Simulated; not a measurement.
# Sc2AlSi2: one candidate structure, part 2 of 3

Aim: relax Sc2AlSi2 from this start, structure listed in a database for this formula (P4/mbm, No. 127), and see where it ends.

DFT r2SCAN, scalar-relativistic, plane waves, PAW. Earlier steps stand in the parts before.

### 3 The relaxation

File input.yaml:

```yaml
crystal:
  lattice:
    - [6.57784486, 0.0, 0.0]
    - [0.0, 6.57784486, 0.0]
    - [0.0, 0.0, 4.01474668]
  atoms:
    - { symbol: Sc, position: [0.67597908, 0.82402092, 0.5] }
    - { symbol: Sc, position: [0.32402092, 0.17597908, 0.5] }
    - { symbol: Sc, position: [0.17597908, 0.67597908, 0.5] }
    - { symbol: Sc, position: [0.82402092, 0.32402092, 0.5] }
    - { symbol: Al, position: [0.0, 0.0, 0.0] }
    - { symbol: Al, position: [0.5, 0.5, 0.0] }
    - { symbol: Si, position: [0.87389537, 0.62610463, 0.0] }
    - { symbol: Si, position: [0.12610463, 0.37389537, 0.0] }
    - { symbol: Si, position: [0.37389537, 0.87389537, 0.0] }
    - { symbol: Si, position: [0.62610463, 0.12610463, 0.0] }
basis:
  ecutwfc: 500
kpoints:
  mp_grid: { grid: [6, 6, 10] }
hamiltonian:
  xc: r2scan
scf:
  occupations: { method: gaussian, width: 0.1 }
output:
  forces: true
  stress: true
  eigenvalues: true
  write_density: true
  write_potential: true
  elf: true
  volumetric_format: npy
relax:
  adjacent_minimum: "off"
  f_tol: 0.01
  max_steps: 80
  cell: { stress_tol: 0.05 }
```

Run with:

```
dft run input.yaml --threads 1 --pin off --max-ram 2560MiB --backend cpu --events-out ev --progress --plain --runs-dir out
```

Output:

```text
Warning: RAYON_NUM_THREADS=1 ignored (pool sized by the plan → 1); use --threads N
Engine: dft, x86_64-unknown-linux-gnu
Pseudopotentials: kind: paw
Pseudopotential: Sc, paw, valence charge 11, recommended cutoff 500 eV (meta_gga), Sc.paw
Pseudopotential: Al, paw, valence charge 3, recommended cutoff 500 eV (meta_gga), Al.paw
Pseudopotential: Si, paw, valence charge 4, recommended cutoff 500 eV (meta_gga), Si.paw
Functional definition: r2SCAN
  parameter k0 = 0.174
  parameter k1 = 0.065
  parameter a1 = 4.9479
  exchange = r2scan_x(k0 = k0, k1 = k1, a1 = a1)
  correlation = r2scan_c
Crystal: 10 atoms, lattice volume = 173.710 Å³
Basis set: ecut = 500 eV, 4379 PW (Γ), exchange–correlation on 192×192×120 points (64 copies of the dense FFT grid, shifted against one another)
Bands: 43, of which v1, the nominal top of the filled ones, is band 33 counted from 1 (32 counted from 0)
Symmetry: 16 space group operations
Space group: P4/mbm (ITA 127), of the structure as read, at distance tolerance 5.6e-5 Å
k-points: 60 of 360
Non-local potential: Sc, projectors of the file, l = 0: 3, l = 1: 2, l = 2: 3, l = 3: 1
Non-local potential: Al, projectors of the file, l = 0: 2, l = 1: 2, l = 2: 1
Non-local potential: Si, projectors of the file, l = 0: 2, l = 1: 2, l = 2: 2
PAW form: soft (Blöchl's): semilocal exchange-correlation on the pseudo side does not see the compensation charge
PAW frozen core: Sc, regenerated for the run's functional (the file was generated under x = pbe(κ = 0.804, μ = 0.2195149727645171), c = pbe(β = 0.06672455060314922))
PAW frozen core: Al, regenerated for the run's functional (the file was generated under x = pbe(κ = 0.804, μ = 0.2195149727645171), c = pbe(β = 0.06672455060314922))
PAW frozen core: Si, regenerated for the run's functional (the file was generated under x = pbe(κ = 0.804, μ = 0.2195149727645171), c = pbe(β = 0.06672455060314922))
PAW one-centre angular grid: Sc, 590 points (default); XC on 160 Gauss nodes
PAW one-centre angular grid: Al, 302 points (default); XC on 160 Gauss nodes
PAW one-centre angular grid: Si, 302 points (default); XC on 160 Gauss nodes
Initial density: superposition of atomic densities (neutral atoms: chi_scale 0, normalization atom), corrected by the library's trained network
Initial wavefunctions: pseudopotential atomic-orbital guess
Functional: x = r2scan, c = r2scan; τ floored in thin density (d = 2e-4 eV/Å³)
SCF iter   1: F=—  HF=-12206.760926 eV  |F-HF|=—  |Δ(HF+E_count)|=         —  Δρ=8.74e-3  dr2=1.45e-1  dr2_τ=5.98e-2  ethr=1.77e-3  ⟨swp⟩=6.6  Hψ=12035  notcnv=0
preconditioner: auto → Kerker (q_TF=auto, 2.322 Å⁻¹)  [metal: Δε(μ)=0.010 eV  Ē_g=6.253 eV  σ=0.100 eV  W_gap=0.06  n_scr=38 (ndim 8)  ℏωp=16.4 eV  f_vac=0.000  D(μ)=2.85/eV (n_scr^D=10)]
SCF iter   2: F=—  HF=-12206.933736 eV  |F-HF|=—  |Δ(HF+E_count)|=   1.73e-1  Δρ=3.77e-3  dr2=2.61e-2  dr2_τ=1.04e-3  ethr=2.20e-4  ⟨swp⟩=2.1  Hψ=5188  notcnv=0  defer=210
SCF iter   3: F=—  HF=-12206.932295 eV  |F-HF|=—  |Δ(HF+E_count)|=   1.44e-3  Δρ=1.18e-3  dr2=1.82e-3  dr2_τ=1.57e-4  ethr=3.96e-5  ⟨swp⟩=3.0  Hψ=4450  notcnv=0  defer=210
SCF iter   4: F=—  HF=-12206.932901 eV  |F-HF|=—  |Δ(HF+E_count)|=   6.06e-4  Δρ=3.05e-4  dr2=1.74e-4  dr2_τ=3.21e-6  ethr=2.76e-6  ⟨swp⟩=2.8  Hψ=4107  notcnv=0  defer=210
SCF iter   5: F=—  HF=-12206.932949 eV  |F-HF|=—  |Δ(HF+E_count)|=   4.82e-5  Δρ=4.09e-5  dr2=3.21e-6  dr2_τ=9.92e-8  ethr=2.63e-7  ⟨swp⟩=2.0  Hψ=3397  notcnv=0  defer=210
SCF iter   6: F=—  HF=-12206.933029 eV  |F-HF|=—  |Δ(HF+E_count)|=   7.94e-5  Δρ=9.31e-6  dr2=1.51e-7  dr2_τ=5.53e-9  ethr=4.87e-9  ⟨swp⟩=2.0  Hψ=3597  notcnv=0  defer=210
SCF iter   7: F=-12206.933029 eV  HF=-12206.933029 eV  |F-HF|=3.18e-9  |Δ(HF+E_count)|=   9.23e-8  Δρ=2.20e-6  dr2=1.69e-8  dr2_τ=1.86e-10  ethr=1.52e-10  ⟨swp⟩=15.1  Hψ=17427  notcnv=0
SCF 1 converged in 7 iterations: F = -12206.933029 eV  dr2 = 1.69e-8
relax step   1: F+E_penalty+E_count = -12206.93302876 eV  Δ(F+E_penalty+E_count) = +0.000e0 eV  max|allowed force component| = 6.861e-3 eV/Å  Δτ_max = 0.0000 Å  P = -0.229 GPa  Ω = 173.710 Å³  (7 SCF iters, dr2 threshold 1.00e-7 eV, accepted)
Crystal: 10 atoms, lattice volume = 172.634 Å³
Basis set: ecut = 500 eV, 4367 PW (Γ), exchange–correlation on 192×192×120 points (64 copies of the dense FFT grid, shifted against one another)
Initial density: handed on by an earlier stage of this run
Initial wavefunctions: those handed on with the density
iter 1 solved again at ethr=2.72e-6 eV; its pass at ethr=3.10e-3 eV (dr2=1.80e-3 eV) is discarded
SCF iter   1: F=—  HF=-12206.927855 eV  |F-HF|=—  |Δ(HF+E_count)|=         —  Δρ=7.29e-4  dr2=1.98e-3  dr2_τ=6.60e-3  ethr=2.72e-6  ⟨swp⟩=2.1  Hψ=13334  notcnv=0
preconditioner: auto → Kerker (q_TF=auto, 2.324 Å⁻¹)  [metal: Δε(μ)=0.030 eV  Ē_g=6.176 eV  σ=0.100 eV  W_gap=0.16  n_scr=38 (ndim 8)  ℏωp=16.5 eV  f_vac=0.000  D(μ)=2.92/eV (n_scr^D=10)]
SCF iter   2: F=—  HF=-12206.934520 eV  |F-HF|=—  |Δ(HF+E_count)|=   6.67e-3  Δρ=3.90e-4  dr2=6.85e-4  dr2_τ=5.60e-6  ethr=2.72e-6  ⟨swp⟩=2.0  Hψ=4431  notcnv=0
SCF iter   3: F=—  HF=-12206.934435 eV  |F-HF|=—  |Δ(HF+E_count)|=   8.53e-5  Δρ=1.25e-4  dr2=6.23e-5  dr2_τ=2.05e-6  ethr=1.04e-6  ⟨swp⟩=2.0  Hψ=3381  notcnv=0
SCF iter   4: F=—  HF=-12206.934426 eV  |F-HF|=—  |Δ(HF+E_count)|=   9.24e-6  Δρ=4.41e-5  dr2=3.86e-6  dr2_τ=1.90e-7  ethr=9.44e-8  ⟨swp⟩=2.0  Hψ=3447  notcnv=0
SCF iter   5: F=-12206.934427 eV  HF=-12206.934427 eV  |F-HF|=6.38e-8  |Δ(HF+E_count)|=   1.27e-6  Δρ=1.04e-5  dr2=2.35e-7  dr2_τ=7.72e-9  ethr=1.52e-9  ⟨swp⟩=12.2  Hψ=17955  notcnv=0
SCF 2 converged in 5 iterations: F = -12206.934427 eV  dr2 = 2.35e-7
relax step   2: F+E_penalty+E_count = -12206.93442688 eV  Δ(F+E_penalty+E_count) = -1.398e-3 eV  max|allowed force component| = 1.405e-2 eV/Å  Δτ_max = 0.0036 Å  P = +0.387 GPa  Ω = 172.634 Å³  energy of the carried Pulay correction = +3.485e-4 eV  (5 SCF iters, dr2 threshold 1.00e-6 eV, accepted)
Crystal: 10 atoms, lattice volume = 173.279 Å³
Basis set: ecut = 500 eV, 4383 PW (Γ), exchange–correlation on 192×192×120 points (64 copies of the dense FFT grid, shifted against one another)
iter 1 solved again at ethr=6.54e-7 eV; its pass at ethr=3.10e-3 eV (dr2=4.31e-4 eV) is discarded
SCF iter   1: F=—  HF=-12206.934072 eV  |F-HF|=—  |Δ(HF+E_count)|=         —  Δρ=3.31e-4  dr2=4.58e-4  dr2_τ=2.20e-3  ethr=6.54e-7  ⟨swp⟩=2.1  Hψ=12521  notcnv=0
preconditioner: auto → Kerker (q_TF=auto, 2.323 Å⁻¹)  [metal: Δε(μ)=0.027 eV  Ē_g=6.167 eV  σ=0.100 eV  W_gap=0.15  n_scr=38 (ndim 8)  ℏωp=16.4 eV  f_vac=0.000  D(μ)=2.98/eV (n_scr^D=10)]
SCF iter   2: F=—  HF=-12206.935939 eV  |F-HF|=—  |Δ(HF+E_count)|=   1.87e-3  Δρ=1.76e-4  dr2=1.60e-4  dr2_τ=1.13e-6  ethr=6.54e-7  ⟨swp⟩=2.0  Hψ=4525  notcnv=0
SCF iter   3: F=—  HF=-12206.935900 eV  |F-HF|=—  |Δ(HF+E_count)|=   3.87e-5  Δρ=5.77e-5  dr2=1.40e-5  dr2_τ=3.78e-7  ethr=2.43e-7  ⟨swp⟩=2.0  Hψ=3417  notcnv=0
SCF iter   4: F=—  HF=-12206.935897 eV  |F-HF|=—  |Δ(HF+E_count)|=   2.56e-6  Δρ=2.24e-5  dr2=1.07e-6  dr2_τ=5.11e-8  ethr=2.13e-8  ⟨swp⟩=2.0  Hψ=3457  notcnv=0
SCF iter   5: F=-12206.935898 eV  HF=-12206.935898 eV  |F-HF|=1.67e-8  |Δ(HF+E_count)|=   2.19e-7  Δρ=5.60e-6  dr2=6.40e-8  dr2_τ=2.57e-9  ethr=1.52e-9  ⟨swp⟩=10.9  Hψ=16962  notcnv=0
SCF 3 converged in 5 iterations: F = -12206.935898 eV  dr2 = 6.40e-8
relax step   3: F+E_penalty+E_count = -12206.93589772 eV  Δ(F+E_penalty+E_count) = -1.471e-3 eV  max|allowed force component| = 2.734e-3 eV/Å  Δτ_max = 0.0025 Å  P = +0.004 GPa  Ω = 173.279 Å³  energy of the carried Pulay correction = +1.400e-4 eV  (5 SCF iters, dr2 threshold 1.00e-6 eV, accepted)
Basis set: ecut = 500 eV, 4383 PW (Γ), exchange–correlation on 200×200×120 points (64 copies of the dense FFT grid, shifted against one another)
Initial wavefunctions: pseudopotential atomic-orbital guess (no wavefunctions were taken with the density)
iter 1 solved again at ethr=9.34e-8 eV; its pass at ethr=3.10e-3 eV (dr2=6.16e-5 eV) is discarded
SCF iter   1: F=—  HF=-12206.935967 eV  |F-HF|=—  |Δ(HF+E_count)|=         —  Δρ=1.15e-5  dr2=8.22e-8  dr2_τ=2.21e-7  ethr=9.34e-8  ⟨swp⟩=3.2  Hψ=17833  notcnv=0
preconditioner: auto → Kerker (q_TF=auto, 2.323 Å⁻¹)  [metal: Δε(μ)=0.024 eV  Ē_g=6.166 eV  σ=0.100 eV  W_gap=0.14  n_scr=38 (ndim 8)  ℏωp=16.4 eV  f_vac=0.000  D(μ)=2.98/eV (n_scr^D=10)]
SCF iter   2: F=—  HF=-12206.935773 eV  |F-HF|=—  |Δ(HF+E_count)|=   1.93e-4  Δρ=6.49e-6  dr2=3.91e-8  dr2_τ=1.11e-8  ethr=1.24e-10  ⟨swp⟩=2.3  Hψ=4606  notcnv=0
SCF iter   3: F=—  HF=-12206.935773 eV  |F-HF|=—  |Δ(HF+E_count)|=   3.47e-8  Δρ=1.05e-6  dr2=2.42e-9  dr2_τ=2.22e-10  ethr=5.92e-11  ⟨swp⟩=2.0  Hψ=4152  notcnv=0
SCF iter   4: F=—  HF=-12206.935773 eV  |F-HF|=—  |Δ(HF+E_count)|=  7.88e-10  Δρ=2.95e-7  dr2=2.00e-10  dr2_τ=1.93e-11  ethr=3.67e-12  ⟨swp⟩=2.0  Hψ=3606  notcnv=0
SCF iter   5: F=-12206.935773 eV  HF=-12206.935773 eV  |F-HF|=3.64e-12  |Δ(HF+E_count)|=  6.37e-11  Δρ=6.24e-8  dr2=1.18e-11  dr2_τ=4.98e-13  ethr=1.00e-12  ⟨swp⟩=8.1  Hψ=11889  notcnv=0
SCF 4 converged in 5 iterations: F = -12206.935773 eV  dr2 = 1.18e-11
relax step   4: F+E_penalty+E_count = -12206.93577345 eV  Δ(F+E_penalty+E_count) = +1.243e-4 eV  max|allowed force component| = 2.755e-3 eV/Å  Δτ_max = 0.0000 Å  P = +0.003 GPa  Ω = 173.279 Å³  stress off target by 8.62e-3 GPa  SCF on the basis re-selected at this cell (its energy is not comparable with the rows above)  (5 SCF iters)
basis re-selected at this cell: Δ(F+E_penalty+E_count) = +1.243e-4 eV, ΔP = -0.000 GPa vs the last step (what re-selecting the basis moved, of the pressure what is left beyond the Pulay correction that the steps carried, after the strain that the cell walked since its last selection, with what the two solves' SCF thresholds leave and, on support functions, any second-order correction that the steps lacked; it is no measure of the basis error at this ecutwfc). The dense FFT grid was sized anew with the basis: this SCF ran on 50×50×30 points, the steps before it on 48×48×30, so part of this shift can come from that change (see relax.cell in the input reference). This SCF's stress stands 8.62e-3 GPa from its target on what of the cell is left free (relax.cell.stress_tol is 5.00e-2 GPa) and its largest allowed force component is 2.75e-3 eV/Å (relax.f_tol is 1.00e-2 eV/Å): within both
SCF converged after 5 iterations
Free energy (F): -12206.935773 eV
Harris-Foulkes:  -12206.935773 eV  (|F-HF|=3.64e-12)
Internal energy: -12206.920854 eV  (E = F + TS)
E sigma→0 (E₀):  -12206.928314 eV
Entropy (-TS):   -0.014919 eV (-1.492 meV/atom)
Fermi energy:    10.675728 eV
--- Per-component energies (eV) ---
  E_band       = -569.572177
  E_kinetic    = 1267.044364
  E_local      = -3637.199212  (includes V_loc(G=0)·N_el)
  E_nonlocal   = 444.329612
  E_hartree    = 1326.639924
  E_xc         = -689.524781
  E_vxc        = -840.955592  (∫ρ·V_xc dr)
  E_paw        = -6881.008293  (= ΣΔE_a)
  E_vpaw       = -503.908611  (= ΣTr[D̂ρ^β])
  E_aug_tail   = 0.000035  (compensation charges beyond the density's cutoff)
  E_vtau       = 47.837424  (kinetic-family band-sum trace: ∫τ·v_τ [+ j·A + Jᵃ·Aᵃ] dr)
  E_ewald      = -4035.822588
  E_core_change = -1.379916  (= ΣΔE_core)
  E_smearing   = -0.014919  (= −TS)
  E_closure    = 0.000000  (closes the sum)
  Σ components = -12206.935773   (vs F -12206.935773, Δ=0.00e0)
--- Forces (eV/Å), atoms counted from 1 ---
  atom   1  Sc    -0.00205093     0.00205093    -0.00000000
  atom   2  Sc     0.00205093    -0.00205093     0.00000000
  atom   3  Sc    -0.00205093    -0.00205093    -0.00000000
  atom   4  Sc     0.00205093     0.00205093     0.00000000
  atom   5  Al     0.00000000     0.00000000    -0.00000000
  atom   6  Al     0.00000000     0.00000000    -0.00000000
  atom   7  Si    -0.00275498     0.00275498    -0.00000000
  atom   8  Si     0.00275498    -0.00275498     0.00000000
  atom   9  Si    -0.00275498    -0.00275498    -0.00000000
  atom  10  Si     0.00275498     0.00275498     0.00000000
  max |Σ_I F_I| component: 1.82e-17 eV/Å
--- Stress (GPa, compression-positive) ---
        0.008622      -0.000000       0.000000
       -0.000000       0.008622       0.000000
        0.000000       0.000000      -0.007927
  P = ⅓ Tr σ = 0.0031 GPa (0.031 kbar)
--- Band table (eV; the first three rows and the last of 60) ---
  k-point 0: bands = ["-40.9819", "-40.9600", "-40.9600", "-40.9588", "-18.7788", "-18.7242", "-18.7070", "-18.7070", "-18.6715", "-18.6375", "-18.6375", "-18.6347", "-18.6320", "-18.5930", "-18.5521", "-18.5521", "-1.2926", "0.9313", "2.3749", "2.3749", "3.5436", "5.0640", "5.9628", "5.9628", "6.3257", "7.7084", "8.5847", "9.1079", "9.5377", "9.5377", "9.9618", "9.9698", "10.2298", "10.2298", "10.9941", "11.3010", "11.4946", "12.5412", "12.5412", "12.7838", "13.0196", "13.0196", "13.1740"]
  k-point 1: bands = ["-40.9817", "-40.9598", "-40.9598", "-40.9586", "-18.7778", "-18.7237", "-18.7065", "-18.7065", "-18.6766", "-18.6415", "-18.6415", "-18.6385", "-18.6315", "-18.5927", "-18.5517", "-18.5517", "-1.2114", "0.9395", "2.4327", "2.4327", "3.5712", "5.0980", "5.9883", "5.9883", "6.3958", "7.6406", "7.6416", "9.2227", "9.2227", "9.7155", "9.8522", "10.0306", "10.4832", "10.5009", "10.5009", "11.5500", "12.0570", "12.6172", "12.6172", "12.7613", "12.7613", "12.9587", "13.0265"]
  k-point 2: bands = ["-40.9812", "-40.9593", "-40.9593", "-40.9581", "-18.7751", "-18.7222", "-18.7049", "-18.7049", "-18.6899", "-18.6517", "-18.6517", "-18.6485", "-18.6303", "-18.5920", "-18.5509", "-18.5509", "-0.9828", "0.9600", "2.5902", "2.5902", "3.6468", "5.1847", "6.0630", "6.0630", "6.5016", "6.5931", "7.4814", "8.6932", "8.6932", "9.1971", "9.6073", "10.2058", "10.9067", "10.9067", "11.0319", "11.6893", "12.2247", "12.2247", "12.5437", "12.8874", "12.8874", "13.0569", "13.3975"]
  k-point 59: bands = ["-40.9684", "-40.9684", "-40.9582", "-40.9582", "-18.6988", "-18.6988", "-18.6978", "-18.6978", "-18.6872", "-18.6872", "-18.6792", "-18.6792", "-18.6515", "-18.6515", "-18.5658", "-18.5658", "0.5550", "0.5550", "1.9627", "1.9627", "5.8128", "5.8128", "6.6233", "6.6233", "6.8041", "6.8041", "7.0583", "7.0583", "7.3548", "7.3548", "8.8558", "8.8558", "10.4269", "10.4269", "11.6674", "11.6674", "11.7988", "11.7988", "12.4046", "12.4046", "12.9295", "12.9295", "13.1195"]
--- Relaxed structure (3 steps of the walk, 3 accepted, 1 SCFs on fresh bases) ---
  F+E_penalty+E_count = -12206.93577345 eV   max|allowed force component| = 2.755e-3 eV/Å   (the final SCF, on the basis selected at the relaxed cell)
  cell:  # Å, volume = 173.2794 Å³
    - [6.587987786377387, 0.0, 0.0]
    - [0.0, 6.587987786377387, 0.0]
    - [0.0, 0.0, 3.9924668242129355]
  atoms:
    - { symbol: Sc, position: [0.6758636779568274, 0.8241363220431723, 0.5] }
    - { symbol: Sc, position: [0.32413632204317233, 0.17586367795682764, 0.5] }
    - { symbol: Sc, position: [0.17586367795682764, 0.6758636779568274, 0.5] }
    - { symbol: Sc, position: [0.8241363220431723, 0.32413632204317233, 0.5] }
    - { symbol: Al, position: [1.153784464201909e-20, -2.0603294003601175e-21, 0.0] }
    - { symbol: Al, position: [0.49999999999999994, 0.49999999999999994, 0.0] }
    - { symbol: Si, position: [0.8739745258888837, 0.6260254741111162, 0.0] }
    - { symbol: Si, position: [0.12602547411111611, 0.37397452588888386, 0.0] }
    - { symbol: Si, position: [0.37397452588888386, 0.8739745258888837, 0.0] }
    - { symbol: Si, position: [0.6260254741111162, 0.12602547411111611, 0.0] }
```

It took 1.7 min on 1 thread of Intel Xeon 6975P-C (Granite Rapids), shared host; peak memory 1 GiB.

Relaxation path:

| step | energy from step 1 (eV/cell) | largest force component (eV/Å) | pressure (GPa) | volume (Å³) |
| --- | --- | --- | --- | --- |
| 1 | 0.0000 | 0.0069 | -0.23 | 173.71 |
| 2 | -0.0014 | 0.0140 | 0.39 | 172.63 |
| 3 | -0.0029 | 0.0027 | 0.00 | 173.28 |
| 4 | -0.0027 | 0.0028 | 0.00 | 173.28 |

Step 1 is the start. Step 4 repeats the geometry before it on a plane-wave basis chosen anew for that cell, so its energy need not be comparable with the rows above.

|  | before | after | change |
| --- | --- | --- | --- |
| a (Å) | 6.578 | 6.588 | +0.2 % |
| b (Å) | 6.578 | 6.588 | +0.2 % |
| c (Å) | 4.015 | 3.992 | -0.6 % |
| volume (Å³/atom) | 17.37 | 17.33 | -0.2 % |
| shortest distance (Å) | 2.346 | 2.348 | +0.1 % |
| space group (0.01 Å) | P4/mbm | P4/mbm | same |

The run keeps the 16 symmetry operations of the start, so it could not have lowered the symmetry.

Density in a lattice plane of the grid's cell (edges 6.59 and 6.59 Å, at 0.000 of the third edge), which holds Al and Si.

Values in e/Å³, 12 rows by 12 columns:
```
0.11 0.19 0.30 0.42 0.18 0.20 0.43 0.29 0.19 0.17 0.19 0.19
0.25 0.19 0.24 0.38 0.18 0.19 0.35 0.20 0.13 0.16 0.24 0.30
0.30 0.17 0.16 0.26 0.39 0.42 0.30 0.17 0.15 0.26 0.38 0.42
0.36 0.19 0.13 0.15 0.23 0.30 0.25 0.19 0.23 0.39 0.18 0.18
0.44 0.29 0.20 0.17 0.19 0.18 0.11 0.18 0.30 0.42 0.19 0.20
0.50 0.43 0.35 0.30 0.25 0.11 0.06 0.11 0.25 0.30 0.35 0.43
0.44 0.20 0.19 0.42 0.30 0.18 0.11 0.18 0.19 0.17 0.20 0.29
0.36 0.18 0.18 0.39 0.23 0.19 0.25 0.30 0.23 0.15 0.13 0.19
0.30 0.42 0.38 0.26 0.15 0.17 0.30 0.42 0.39 0.26 0.16 0.17
0.25 0.30 0.24 0.16 0.13 0.20 0.35 0.19 0.18 0.38 0.24 0.19
0.11 0.19 0.19 0.17 0.19 0.29 0.43 0.20 0.18 0.42 0.30 0.19
0.05 0.11 0.25 0.30 0.36 0.44 0.50 0.44 0.36 0.30 0.25 0.11
```
Columns run along the first of these edges and rows up along the second, over one cell in 12 and 12 even steps from the bottom left corner. Atoms in the plane (fractional): Al at (0.00, 1.00), Al at (0.50, 0.50), Si at (0.87, 0.63), Si at (0.13, 0.37), Si at (0.37, 0.87), Si at (0.63, 0.13).

ELF in the same plane.

Values, 12 rows by 12 columns:
```
0.07 0.33 0.75 0.76 0.24 0.24 0.68 0.64 0.48 0.40 0.45 0.33
0.66 0.45 0.61 0.69 0.28 0.27 0.59 0.48 0.30 0.39 0.61 0.75
0.72 0.40 0.39 0.64 0.69 0.76 0.71 0.41 0.38 0.64 0.69 0.76
0.60 0.48 0.30 0.38 0.61 0.76 0.66 0.45 0.61 0.69 0.28 0.24
0.70 0.64 0.48 0.41 0.45 0.32 0.08 0.32 0.76 0.76 0.27 0.24
0.81 0.68 0.59 0.71 0.66 0.08 0.12 0.08 0.66 0.71 0.59 0.68
0.70 0.24 0.27 0.76 0.76 0.32 0.08 0.32 0.45 0.41 0.48 0.64
0.60 0.24 0.28 0.69 0.61 0.45 0.66 0.76 0.61 0.38 0.30 0.48
0.72 0.76 0.69 0.64 0.38 0.41 0.71 0.76 0.69 0.64 0.39 0.40
0.66 0.75 0.61 0.39 0.30 0.48 0.59 0.27 0.28 0.69 0.61 0.45
0.07 0.33 0.45 0.40 0.48 0.64 0.68 0.24 0.24 0.76 0.75 0.33
0.13 0.07 0.66 0.72 0.60 0.70 0.81 0.70 0.60 0.72 0.66 0.07
```
Columns run along the first of these edges and rows up along the second, over one cell in 12 and 12 even steps from the bottom left corner. Atoms in the plane (fractional): Al at (0.00, 1.00), Al at (0.50, 0.50), Si at (0.87, 0.63), Si at (0.13, 0.37), Si at (0.37, 0.87), Si at (0.63, 0.13).

Both are smooth fields of the valence electrons: close to the nuclei they are not physical.

The highest ELF values outside the cores: 0.84 beside Si, off the lines to its neighbours, 1.0 Å from Si; 0.81 on the Si–Al line, 1.0 Å from Si; 0.81 on the Si–Si line, 1.1 Å from Si.

(Continued in part 3 of 3.)
